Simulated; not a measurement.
## TiTc: the effect of target pressure

Crystal: TiTc.

```
Tc Ti
1.0
     3.11000    0.00000    0.00000
     0.00000    3.11000    0.00000
     0.00000    0.00000    3.11000
Tc Ti
1 1
Direct
  0.00000 0.00000 0.00000
  0.50000 0.50000 0.50000
```

Alike in all runs:

```yaml
Program: an electronic-structure code
Task: relaxation of cell and atoms
Functional: r2SCAN
Potentials_or_basis: built-in PAW earlier set
Cutoff: "500 eV (not typed: the program's choice for these potentials)"
k_mesh: 9 × 9 × 9
Occupations: fermi-dirac, width 0.05 eV
Spin: no spin polarisation
```

Each run relaxes the cell or the atoms first.

```csv
target pressure,relaxed volume (Å³/atom)
0 GPa,14.76
2 GPa,14.63
5 GPa,14.44
10 GPa,?
20 GPa,13.63
30 GPa,13.20
```

Q: What does the run with target pressure 10 GPa give?

A: Relaxed volume 14.14 Å³/atom.

Worked out: In Murnaghan's law V^(-B') rises as a straight line in P. The other rows fit best with B' = 3.8, V0 = 14.76 Å³/atom and B0 = 215 GPa, which gives 14.14 Å³/atom at 10 GPa, against the run's 14.14.

Caveats: the plane-wave basis is chosen anew once the cell has moved, so the energies of steps on either side of that aren't comparable; the PAW data sets come from PBE, with cores solved anew for the run's functional, which leaves a small shift of forces and pressure.

Run times: 6 timed runs behind this (r2SCAN cell relaxation; inputs of 2 atoms) needed 6.6 to 8.2 s of wall time each (median 7.2 s), on 2 threads of Arm Neoverse V2. Launch command: `dft run input.yaml --threads 2 --pin off --max-ram 5632MiB --backend cpu --events-out ev --progress --plain --runs-dir out`. The hosts were shared, so the times are rough. The program was a development build.
